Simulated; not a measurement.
# AlGaN2: freezing in a mode, part 2 of 2

This session takes AlGaN2 and sets out to freeze in mode 7 at growing amplitude.

DFT LDA, scalar-relativistic, plane waves, PAW.

**10. At x = 0.150 Å**

Contents of input.yaml:

```yaml
crystal:
  lattice:
    - [3.1194020693, 0.0, 0.0]
    - [-1.5597010346, 2.7014814366, 0.0]
    - [0.0, 0.0, 5.0520926231]
  atoms:
    - { symbol: Al, position: [-0.000739214, -0.001478428, 0.999515185] }
    - { symbol: Ga, position: [0.661682191, 0.3233643819, 0.4972036946] }
    - { symbol: "N", position: [0.6651394133, 0.3302788267, 0.1128429955] }
    - { symbol: "N", position: [0.027762545, 0.05552509, 0.6268381348] }
basis:
  ecutwfc: 420
kpoints:
  mp_grid: { grid: [12, 12, 6] }
hamiltonian:
  xc: lda
scf:
  occupations: { method: gaussian, width: 0.05 }
output:
  forces: true
  stress: true
  eigenvalues: true
```

Command:

```console
$ dft run input.yaml --threads 2 --pin off --max-ram 5120MiB --backend cpu --events-out ev --progress --plain --runs-dir out
```

The program printed, cut to the lines that bear on the results:

```text
Warning: RAYON_NUM_THREADS=2 ignored (pool sized by the plan → 2); use --threads N
[...]
Pseudopotentials: kind: paw
Pseudopotential: Al, paw, valence charge 3, recommended cutoff 420 eV (normal), Al.paw
Pseudopotential: Ga, paw, valence charge 13, recommended cutoff 420 eV (normal), Ga.paw
Pseudopotential: N, paw, valence charge 5, recommended cutoff 420 eV (normal), N.paw
Functional definition: SPW92
[...]
Crystal: 4 atoms, lattice volume = 42.574 Å³
Basis set: ecut = 420 eV, 833 PW (Γ)
Bands: 17, of which v1, the nominal top of the filled ones, is band 13 counted from 1 (12 counted from 0)
Symmetry: 2 space group operations
Space group: Cm (ITA 8), of the structure as read, at distance tolerance 3.5e-5 Å
k-points: 242 of 864 (time reversal used)
[...]
SCF iter   1: F=—  HF=-4971.757779 eV  |F-HF|=—  |Δ(HF+E_count)|=         —  Δρ=1.17e-2  dr2=6.11e-2  ethr=1.77e-3  ⟨swp⟩=5.1  Hψ=20550  notcnv=0
[...]
SCF iter   6: F=-4971.739037 eV  HF=-4971.739037 eV  |F-HF|=7.95e-8  |Δ(HF+E_count)|=   5.19e-8  Δρ=1.03e-5  dr2=9.02e-8  ethr=3.85e-10  ⟨swp⟩=5.6  Hψ=20010  notcnv=0
[...]
SCF converged after 6 iterations
Free energy (F): -4971.739037 eV
[...]
E sigma→0 (E₀):  -4971.739037 eV
Fermi energy:    10.214781 eV
[...]
--- Forces (eV/Å), atoms counted from 1 ---
  atom   1  Al     0.00000000     0.13403285    -0.07558122
  atom   2  Ga     0.00000000     1.62545365    -0.38774372
  atom   3  N      0.00000000     0.12083710     0.00924435
  atom   4  N     -0.00000000    -1.88033667     0.45391544
[...]
--- Stress (GPa, compression-positive) ---
        8.603148      -0.000000      -0.000000
       -0.000000      -4.168335      -2.633396
       -0.000000      -2.633397       0.609987
  P = ⅓ Tr σ = 1.6816 GPa (16.816 kbar)
--- Band table (eV; the first three rows and the last of 242) ---
  k-point 0: bands = ["-7.2397", "-5.9379", "-4.8336", "-4.7309", "-4.5053", "-4.4918", "-3.5194", "1.7551", "7.2184", "7.5218", "8.3602", "8.4244", "8.8059", "11.6237", "14.1982", "18.2208", "19.0883"]
[...]
```

Wall time 9 s (2 threads of Arm Neoverse V1, shared host); peak memory 0.46 GiB.

**11. Point x = -0.075 Å**

Contents of input.yaml:

```yaml
crystal:
  lattice:
    - [3.1194020693, 0.0, 0.0]
    - [-1.5597010346, 2.7014814366, 0.0]
    - [0.0, 0.0, 5.0520926231]
  atoms:
    - { symbol: Al, position: [0.000369607, 0.000739214, 0.999515185] }
    - { symbol: Ga, position: [0.6691589045, 0.338317809, 0.4972036946] }
    - { symbol: "N", position: [0.6674302933, 0.3348605867, 0.1128429955] }
    - { symbol: "N", position: [-0.0138812725, -0.027762545, 0.6268381348] }
basis:
  ecutwfc: 420
kpoints:
  mp_grid: { grid: [12, 12, 6] }
hamiltonian:
  xc: lda
scf:
  occupations: { method: gaussian, width: 0.05 }
output:
  forces: true
  stress: true
  eigenvalues: true
```

Command:

```console
$ dft run input.yaml --threads 2 --pin off --max-ram 5120MiB --backend cpu --events-out ev --progress --plain --runs-dir out
```

The program printed, cut to the lines that bear on the results:

```text
[...]
SCF converged after 6 iterations
Free energy (F): -4971.859007 eV
[...]
E sigma→0 (E₀):  -4971.859007 eV
Fermi energy:    10.144568 eV
[...]
--- Forces (eV/Å), atoms counted from 1 ---
  atom   1  Al    -0.00000000    -0.06763661    -0.02060164
  atom   2  Ga    -0.00000000    -1.37088519    -0.13681268
  atom   3  N     -0.00000000    -0.07752783     0.00411201
  atom   4  N      0.00000000     1.51605720     0.15314151
[...]
--- Stress (GPa, compression-positive) ---
       -3.229926       0.000000       0.000000
        0.000000       4.676929       2.596194
        0.000000       2.596192       0.274096
  P = ⅓ Tr σ = 0.5737 GPa (5.737 kbar)
--- Band table (eV; the first three rows and the last of 242) ---
  k-point 0: bands = ["-7.1965", "-5.8990", "-4.7811", "-4.7470", "-4.4752", "-4.4722", "-3.5390", "1.7545", "7.3281", "7.4753", "8.3699", "8.5239", "8.6581", "11.6310", "14.1879", "18.2828", "19.0448"]
[...]
```

Wall time 8.9 s (2 threads of Arm Neoverse V1, shared host); peak memory 0.46 GiB.

**12. Point x = 0.263 Å**

Contents of input.yaml:

```yaml
crystal:
  lattice:
    - [3.1194020693, 0.0, 0.0]
    - [-1.5597010346, 2.7014814366, 0.0]
    - [0.0, 0.0, 5.0520926231]
  atoms:
    - { symbol: Al, position: [-0.0012936245, -0.002587249, 0.999515185] }
    - { symbol: Ga, position: [0.6579438342, 0.3158876684, 0.4972036946] }
    - { symbol: "N", position: [0.6639939733, 0.3279879467, 0.1128429955] }
    - { symbol: "N", position: [0.0485844538, 0.0971689076, 0.6268381348] }
basis:
  ecutwfc: 420
kpoints:
  mp_grid: { grid: [12, 12, 6] }
hamiltonian:
  xc: lda
scf:
  occupations: { method: gaussian, width: 0.05 }
output:
  forces: true
  stress: true
  eigenvalues: true
```

Command:

```console
$ dft run input.yaml --threads 2 --pin off --max-ram 5120MiB --backend cpu --events-out ev --progress --plain --runs-dir out
```

The program printed, cut to the lines that bear on the results:

```text
[...]
SCF converged after 7 iterations
Free energy (F): -4971.443883 eV
[...]
E sigma→0 (E₀):  -4971.443883 eV
Fermi energy:    10.279952 eV
[...]
--- Forces (eV/Å), atoms counted from 1 ---
  atom   1  Al     0.00000000     0.24318236    -0.21110006
  atom   2  Ga     0.00000000     2.13258376    -0.99739666
  atom   3  N      0.00000000     0.18660463     0.01853148
  atom   4  N     -0.00000000    -2.56237105     1.18999725
[...]
--- Stress (GPa, compression-positive) ---
       16.438745      -0.000000      -0.000000
       -0.000000      -4.870381      -2.945109
       -0.000000      -2.945112       1.467432
  P = ⅓ Tr σ = 4.3453 GPa (43.453 kbar)
--- Band table (eV; the first three rows and the last of 242) ---
  k-point 0: bands = ["-7.3511", "-6.0217", "-4.9144", "-4.7362", "-4.5683", "-4.5502", "-3.4701", "1.7588", "7.0289", "7.5585", "8.2609", "8.4588", "8.9474", "11.6125", "14.2301", "18.1031", "19.1546"]
[...]
```

Run time: 10 s. Hardware: 2 threads of Arm Neoverse V1, shared host; peak memory 0.46 GiB.

**13. All points together**

All points in order; energies are free energies above the reference cell:

```
 x (Å)  ΔE (meV/cell)  force along the mode (eV/Å)  pressure (GPa)  gap on the mesh (eV)
-0.300         1425.3                       11.862            12.4                  2.61
-0.225          710.2                        7.434             6.3                  2.73
-0.150          281.1                        4.174             2.5                  2.85
-0.075           62.9                        1.768             0.6                  2.97
 0.000            0.0                        0.000             0.0                  3.09
 0.075           50.8                       -1.283             0.5                  2.95
 0.150          182.8                       -2.182             1.7                  2.82
 0.225          370.3                       -2.770             3.4                  2.71
 0.263          478.0                       -2.962             4.3                  2.67
 0.300          591.7                       -3.094             5.3                  2.63
```

**14. What came out**

The summary covers parts 1 to 2.

| quantity | value |
| --- | --- |
| harmonic wavenumber of the mode | 579 cm⁻¹ |
| the same from the force at an amplitude of 0.075 Å | 582 cm⁻¹ |

In words: No sampled point lies below the undisturbed cell. The gap on the mesh stays between 2.61 and 3.09 eV.
